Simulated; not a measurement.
# CH6OSSi2: Born-Oppenheimer dynamics

Aim: follow CH6OSSi2 for 50 steps with a Langevin thermostat (700 K) and see how far bonds stretch and how energy moves between motion and potential.

The runs use an electronic-structure code, Gaussian basis; BLYP/def2-SVP.

## Step 1: The geometry

An earlier PBE0-D4 in a triple-zeta def2 set relaxation fixed the geometry.

SMILES `C1O[SiH2][SiH2]S1`, 11 atoms, charge 0, spin multiplicity 1.

Atoms are counted from 1 here; the program's logs count them from 0.

Bond lengths: C1–O2 1.392 Å, C1–S5 1.848 Å, C1–H6 1.094 Å, C1–H7 1.091 Å, O2–Si3 1.663 Å, Si3–Si4 2.344 Å, Si3–H8 1.482 Å, Si3–H9 1.489 Å, Si4–S5 2.139 Å, Si4–H10 1.488 Å, Si4–H11 1.484 Å. Angles: O2–C1–S5 114.3°, O2–C1–H6 111.3°, O2–C1–H7 108.9°, S5–C1–H6 108.2°, S5–C1–H7 104.7°, H6–C1–H7 109.2°, C1–O2–Si3 119.9°, O2–Si3–Si4 97.9°, O2–Si3–H8 107.8°, O2–Si3–H9 110.7°, Si4–Si3–H8 117.3°, Si4–Si3–H9 113.2°, H8–Si3–H9 109.1°, Si3–Si4–S5 93.1°, Si3–Si4–H10 114.7°, Si3–Si4–H11 116.7°, S5–Si4–H10 114.0°, S5–Si4–H11 108.9° and more.

## Step 2: The run

in.yaml reads:

```yaml
crystal:
  periodic: [false, false, false]
  atoms:
    - {symbol: C, position_ang: [-0.806082, 1.406237, 0.194877]}
    - {symbol: O, position_ang: [-0.902661, 0.363460, 1.111786]}
    - {symbol: Si, position_ang: [0.172306, -0.903888, 1.042388]}
    - {symbol: Si, position_ang: [0.705791, -0.749070, -1.235045]}
    - {symbol: S, position_ang: [-0.662701, 0.860820, -1.565291]}
    - {symbol: H, position_ang: [0.043952, 2.056475, 0.421191]}
    - {symbol: H, position_ang: [-1.725440, 1.992344, 0.229517]}
    - {symbol: H, position_ang: [-0.536584, -2.124623, 1.494037]}
    - {symbol: H, position_ang: [1.336940, -0.657149, 1.937025]}
    - {symbol: H, position_ang: [2.125537, -0.404674, -1.519526]}
    - {symbol: H, position_ang: [0.314442, -1.896932, -2.090558]}
basis:
  gaussian: {orbitals: def2-SVP}
hamiltonian: {xc: {name: BLYP}}
md: {timestep: 0.5 fs, n_steps: 50, ensemble: nvt_langevin, temperature: 700, initial_velocities: maxwell_boltzmann, friction: 0.01, seed: 504}
```

On the command line:

```
> dft run in.yaml --threads 4 --pin off --events-out ev --progress --plain --max-ram 10444MiB
```

The program printed:

```text
Functional definition: BLYP
  name "BLYP"
  cite "Becke, Phys. Rev. A 38, 3098 (1988) doi:10.1103/PhysRevA.38.3098"
  cite "Lee, Yang & Parr, Phys. Rev. B 37, 785 (1988) doi:10.1103/PhysRevB.37.785"
  parameter beta = 0.0042
  parameter a = 0.04918
  parameter b = 0.132
  parameter c = 0.2533
  parameter d = 0.349
  exchange = b88_x(beta = beta)
  correlation = lyp_c(a = a, b = b, c = c, d = d)
1246 factors; their error is unknown
mean field evaluation 1: about -29754.8916 eV, gradient 5.4e1 eV
mean field evaluation 2: about -29712.3813 eV, gradient 1.5e2 eV
mean field evaluation 4: about -29760.8373 eV, gradient 1.3e1 eV
mean field evaluation 8: about -29761.1546 eV, gradient 1.7e-1 eV
mean field evaluation 16: about -29761.0585 eV, gradient 3.4e-4 eV
mean field -29761.05851928 eV, -1093.6987278135 hartree, gradient 4.5e-5 eV, S^2 0.000000; 0 other end points of the search recorded, 0 dependent functions left out
the calculation of the forces begins
reference -29761.05888415 eV, -1093.6987412222 hartree; 32, 32 occupied and 80, 80 virtual orbitals, 1246 factors
md step     0: t =     0.00 fs  T =   636.4 K  F+E_penalty+E_count = -29761.05851928 eV  E_kin = 0.904820 eV  (28 SCF iters)
these checks for a lower state are left out or cut short: starts, cluster_reference, orbital_swaps, neighbouring_geometries, increment
1246 factors; their error is unknown
mean field -29761.04151234 eV, -1093.6981028198 hartree, gradient 1.3e-5 eV, S^2 0.000000; 0 other end points of the search recorded, 0 dependent functions left out
the calculation of the forces begins
reference -29761.04187781 eV, -1093.6981162509 hartree; 32, 32 occupied and 80, 80 virtual orbitals, 1246 factors
md step     1: t =     0.50 fs  T =   634.0 K  F+E_penalty+E_count = -29761.04151234 eV  E_kin = 0.901403 eV  (30 SCF iters)
these checks for a lower state are left out or cut short: starts, cluster_reference, orbital_swaps, neighbouring_geometries, increment
1246 factors; their error is unknown
mean field evaluation 32: about -29761.0056 eV, gradient 1.3e-5 eV
mean field -29761.00555456 eV, -1093.6967813959 hartree, gradient 1.3e-5 eV, S^2 0.000000; 0 other end points of the search recorded, 0 dependent functions left out
the calculation of the forces begins
reference -29761.00592059 eV, -1093.6967948475 hartree; 32, 32 occupied and 80, 80 virtual orbitals, 1246 factors
md step     2: t =     1.00 fs  T =   620.2 K  F+E_penalty+E_count = -29761.00555456 eV  E_kin = 0.881785 eV  (30 SCF iters)
[... from here on, the SCF cycles and remarks between the steps are left out ...]
md step     3: t =     1.50 fs  T =   582.4 K  F+E_penalty+E_count = -29760.95387282 eV  E_kin = 0.828088 eV  (30 SCF iters)
md step     4: t =     2.00 fs  T =   549.0 K  F+E_penalty+E_count = -29760.89176750 eV  E_kin = 0.780614 eV  (30 SCF iters)
md step     5: t =     2.50 fs  T =   501.1 K  F+E_penalty+E_count = -29760.82626185 eV  E_kin = 0.712548 eV  (30 SCF iters)
md step     6: t =     3.00 fs  T =   480.7 K  F+E_penalty+E_count = -29760.76957360 eV  E_kin = 0.683469 eV  (30 SCF iters)
md step     7: t =     3.50 fs  T =   460.2 K  F+E_penalty+E_count = -29760.72746316 eV  E_kin = 0.654286 eV  (30 SCF iters)
md step     8: t =     4.00 fs  T =   431.7 K  F+E_penalty+E_count = -29760.69742492 eV  E_kin = 0.613818 eV  (30 SCF iters)
md step     9: t =     4.50 fs  T =   409.1 K  F+E_penalty+E_count = -29760.67708184 eV  E_kin = 0.581676 eV  (30 SCF iters)
md step    10: t =     5.00 fs  T =   390.1 K  F+E_penalty+E_count = -29760.66579475 eV  E_kin = 0.554609 eV  (31 SCF iters)
md step    11: t =     5.50 fs  T =   370.6 K  F+E_penalty+E_count = -29760.66524762 eV  E_kin = 0.526897 eV  (30 SCF iters)
md step    12: t =     6.00 fs  T =   375.6 K  F+E_penalty+E_count = -29760.67240482 eV  E_kin = 0.534091 eV  (30 SCF iters)
md step    13: t =     6.50 fs  T =   375.6 K  F+E_penalty+E_count = -29760.68108228 eV  E_kin = 0.533994 eV  (30 SCF iters)
md step    14: t =     7.00 fs  T =   374.2 K  F+E_penalty+E_count = -29760.68729403 eV  E_kin = 0.532091 eV  (30 SCF iters)
md step    15: t =     7.50 fs  T =   394.1 K  F+E_penalty+E_count = -29760.69129389 eV  E_kin = 0.560286 eV  (30 SCF iters)
md step    16: t =     8.00 fs  T =   397.8 K  F+E_penalty+E_count = -29760.69336256 eV  E_kin = 0.565581 eV  (31 SCF iters)
md step    17: t =     8.50 fs  T =   384.8 K  F+E_penalty+E_count = -29760.69051104 eV  E_kin = 0.547070 eV  (29 SCF iters)
md step    18: t =     9.00 fs  T =   373.8 K  F+E_penalty+E_count = -29760.68259631 eV  E_kin = 0.531470 eV  (28 SCF iters)
md step    19: t =     9.50 fs  T =   408.2 K  F+E_penalty+E_count = -29760.67030574 eV  E_kin = 0.580414 eV  (30 SCF iters)
md step    20: t =    10.00 fs  T =   397.0 K  F+E_penalty+E_count = -29760.65683205 eV  E_kin = 0.564419 eV  (31 SCF iters)
md step    21: t =    10.50 fs  T =   380.8 K  F+E_penalty+E_count = -29760.64683856 eV  E_kin = 0.541488 eV  (31 SCF iters)
md step    22: t =    11.00 fs  T =   380.7 K  F+E_penalty+E_count = -29760.64028703 eV  E_kin = 0.541232 eV  (31 SCF iters)
md step    23: t =    11.50 fs  T =   400.7 K  F+E_penalty+E_count = -29760.63661014 eV  E_kin = 0.569783 eV  (31 SCF iters)
md step    24: t =    12.00 fs  T =   381.1 K  F+E_penalty+E_count = -29760.64107962 eV  E_kin = 0.541889 eV  (31 SCF iters)
md step    25: t =    12.50 fs  T =   361.0 K  F+E_penalty+E_count = -29760.65360714 eV  E_kin = 0.513302 eV  (31 SCF iters)
md step    26: t =    13.00 fs  T =   406.1 K  F+E_penalty+E_count = -29760.67044826 eV  E_kin = 0.577456 eV  (31 SCF iters)
md step    27: t =    13.50 fs  T =   417.5 K  F+E_penalty+E_count = -29760.69153276 eV  E_kin = 0.593606 eV  (31 SCF iters)
md step    28: t =    14.00 fs  T =   388.1 K  F+E_penalty+E_count = -29760.71497525 eV  E_kin = 0.551833 eV  (31 SCF iters)
md step    29: t =    14.50 fs  T =   375.7 K  F+E_penalty+E_count = -29760.73790023 eV  E_kin = 0.534149 eV  (30 SCF iters)
md step    30: t =    15.00 fs  T =   369.6 K  F+E_penalty+E_count = -29760.75775646 eV  E_kin = 0.525458 eV  (30 SCF iters)
md step    31: t =    15.50 fs  T =   397.9 K  F+E_penalty+E_count = -29760.77310713 eV  E_kin = 0.565695 eV  (31 SCF iters)
md step    32: t =    16.00 fs  T =   429.5 K  F+E_penalty+E_count = -29760.78131059 eV  E_kin = 0.610759 eV  (30 SCF iters)
md step    33: t =    16.50 fs  T =   392.9 K  F+E_penalty+E_count = -29760.77887401 eV  E_kin = 0.558609 eV  (30 SCF iters)
md step    34: t =    17.00 fs  T =   365.4 K  F+E_penalty+E_count = -29760.76734460 eV  E_kin = 0.519524 eV  (30 SCF iters)
md step    35: t =    17.50 fs  T =   339.9 K  F+E_penalty+E_count = -29760.74811031 eV  E_kin = 0.483247 eV  (30 SCF iters)
md step    36: t =    18.00 fs  T =   316.6 K  F+E_penalty+E_count = -29760.72223615 eV  E_kin = 0.450098 eV  (31 SCF iters)
md step    37: t =    18.50 fs  T =   282.6 K  F+E_penalty+E_count = -29760.69448990 eV  E_kin = 0.401776 eV  (28 SCF iters)
md step    38: t =    19.00 fs  T =   268.2 K  F+E_penalty+E_count = -29760.66984729 eV  E_kin = 0.381353 eV  (31 SCF iters)
md step    39: t =    19.50 fs  T =   267.8 K  F+E_penalty+E_count = -29760.65549802 eV  E_kin = 0.380719 eV  (30 SCF iters)
md step    40: t =    20.00 fs  T =   253.8 K  F+E_penalty+E_count = -29760.65688433 eV  E_kin = 0.360899 eV  (31 SCF iters)
md step    41: t =    20.50 fs  T =   252.3 K  F+E_penalty+E_count = -29760.66953395 eV  E_kin = 0.358772 eV  (31 SCF iters)
md step    42: t =    21.00 fs  T =   282.7 K  F+E_penalty+E_count = -29760.69123316 eV  E_kin = 0.401989 eV  (31 SCF iters)
md step    43: t =    21.50 fs  T =   303.7 K  F+E_penalty+E_count = -29760.71971099 eV  E_kin = 0.431753 eV  (31 SCF iters)
md step    44: t =    22.00 fs  T =   342.2 K  F+E_penalty+E_count = -29760.74823204 eV  E_kin = 0.486545 eV  (31 SCF iters)
md step    45: t =    22.50 fs  T =   360.9 K  F+E_penalty+E_count = -29760.77034875 eV  E_kin = 0.513157 eV  (31 SCF iters)
md step    46: t =    23.00 fs  T =   373.3 K  F+E_penalty+E_count = -29760.78318200 eV  E_kin = 0.530749 eV  (31 SCF iters)
md step    47: t =    23.50 fs  T =   399.8 K  F+E_penalty+E_count = -29760.78692934 eV  E_kin = 0.568438 eV  (31 SCF iters)
md step    48: t =    24.00 fs  T =   382.0 K  F+E_penalty+E_count = -29760.78062289 eV  E_kin = 0.543139 eV  (31 SCF iters)
md step    49: t =    24.50 fs  T =   366.5 K  F+E_penalty+E_count = -29760.76369311 eV  E_kin = 0.521161 eV  (31 SCF iters)
these checks for a lower state are left out or cut short: starts, cluster_reference, orbital_swaps, neighbouring_geometries, increment
1246 factors; their error is unknown
mean field -29760.73421465 eV, -1093.6868098383 hartree, gradient 2.0e-5 eV, S^2 0.000000; 0 other end points of the search recorded, 0 dependent functions left out
the calculation of the forces begins
reference -29760.73458655 eV, -1093.6868235055 hartree; 32, 32 occupied and 80, 80 virtual orbitals, 1246 factors
1246 factors; their error is unknown
mean field evaluation 416: about -29760.8269 eV, gradient 1.0e0 eV
mean field -29760.73421465 eV, -1093.6868098383 hartree, gradient 1.9e-5 eV, S^2 0.000000; 1 other end points of the search recorded, 0 dependent functions left out
the calculation of the forces begins
reference -29760.73458655 eV, -1093.6868235055 hartree; 32, 32 occupied and 80, 80 virtual orbitals, 1246 factors
md step    50: t =    25.00 fs  T =   369.4 K  F+E_penalty+E_count = -29760.73421465 eV  E_kin = 0.525283 eV  (30 SCF iters)
Total energy: -29760.73458655 eV, -1093.6868235055 hartree
Atom 0 at    -0.807735     1.444640     0.286292 Å, force    -0.120771    -1.586910    -0.061338 eV/Å
Atom 1 at    -0.974842     0.267813     1.082686 Å, force     0.956244     0.406180    -0.276552 eV/Å
Atom 2 at     0.258905    -1.026101     1.092038 Å, force    -1.593281     0.489348     0.398738 eV/Å
Atom 3 at     0.716908    -0.767834    -1.298584 Å, force     0.940082     0.955863     0.529637 eV/Å
Atom 4 at    -0.615761     0.938401    -1.654639 Å, force     0.099450     0.056155     0.832055 eV/Å
Atom 5 at     0.121869     1.984415     0.571671 Å, force    -0.274604     0.276891    -0.175325 eV/Å
Atom 6 at    -1.747803     2.060369     0.307416 Å, force     0.590233    -0.242325     0.049629 eV/Å
Atom 7 at    -0.628344    -2.142047     1.694184 Å, force     0.640518     0.299550    -0.446256 eV/Å
Atom 8 at     1.408917    -0.796280     2.117927 Å, force    -0.436865     0.046302    -0.706847 eV/Å
Atom 9 at     2.233429    -0.309761    -1.328243 Å, force    -0.951849    -0.524780    -0.236389 eV/Å
Atom 10 at     0.379330    -1.798284    -2.325753 Å, force     0.150841    -0.176274     0.092648 eV/Å
Dipole moment:     0.242457    -0.097262     0.142370 e Å
```

Wall time 54 s (4 threads of Arm Neoverse V2, shared host).

## Step 3: The trajectory

One row in 4; energies are counted from the first frame:

| time (fs) | T (K) | potential (meV) | Si4–H10 (Å) |
| --- | --- | --- | --- |
| 0.0 | 636 | 0.0 | 1.488 |
| 2.0 | 549 | 166.8 | 1.425 |
| 4.0 | 432 | 361.1 | 1.422 |
| 6.0 | 376 | 386.1 | 1.483 |
| 8.0 | 398 | 365.2 | 1.561 |
| 10.0 | 397 | 401.7 | 1.614 |
| 12.0 | 381 | 417.4 | 1.613 |
| 14.0 | 388 | 343.5 | 1.570 |
| 16.0 | 430 | 277.2 | 1.505 |
| 18.0 | 317 | 336.3 | 1.440 |
| 20.0 | 254 | 401.6 | 1.427 |
| 22.0 | 342 | 310.3 | 1.479 |
| 24.0 | 382 | 277.9 | 1.551 |

Positions (Å) and forces (eV/Å) at 25.0 fs:

```xyz
11

C    -0.808    1.445    0.286   -0.121   -1.587   -0.061
O    -0.975    0.268    1.083    0.956    0.406   -0.277
Si    0.259   -1.026    1.092   -1.593    0.489    0.399
Si    0.717   -0.768   -1.299    0.940    0.956    0.530
S    -0.616    0.938   -1.655    0.099    0.056    0.832
H     0.122    1.984    0.572   -0.275    0.277   -0.175
H    -1.748    2.060    0.307    0.590   -0.242    0.050
H    -0.628   -2.142    1.694    0.641    0.300   -0.446
H     1.409   -0.796    2.118   -0.437    0.046   -0.707
H     2.233   -0.310   -1.328   -0.952   -0.525   -0.236
H     0.379   -1.798   -2.326    0.151   -0.176    0.093
```

## Step 4: Results

```
                         quantity                          value
                           length             50 steps of 0.5 fs
temperature, first and last frame                     636, 369 K
         temperature, second half  mean 349 K, from 252 to 430 K
           swing of the potential                        422 meV
                 range of Si4–H10               1.413 to 1.622 Å
```

In words: From 636 K at the start the temperature swings between 252 and 636 K: with 11 atoms it has no steady value yet; energy flows between kinetic and potential parts, and any thermostat adds or takes heat. Si4–H10 swings as far as any bond, by 0.21 Å; no bond breaks. A run of 25 fs gives no averages.
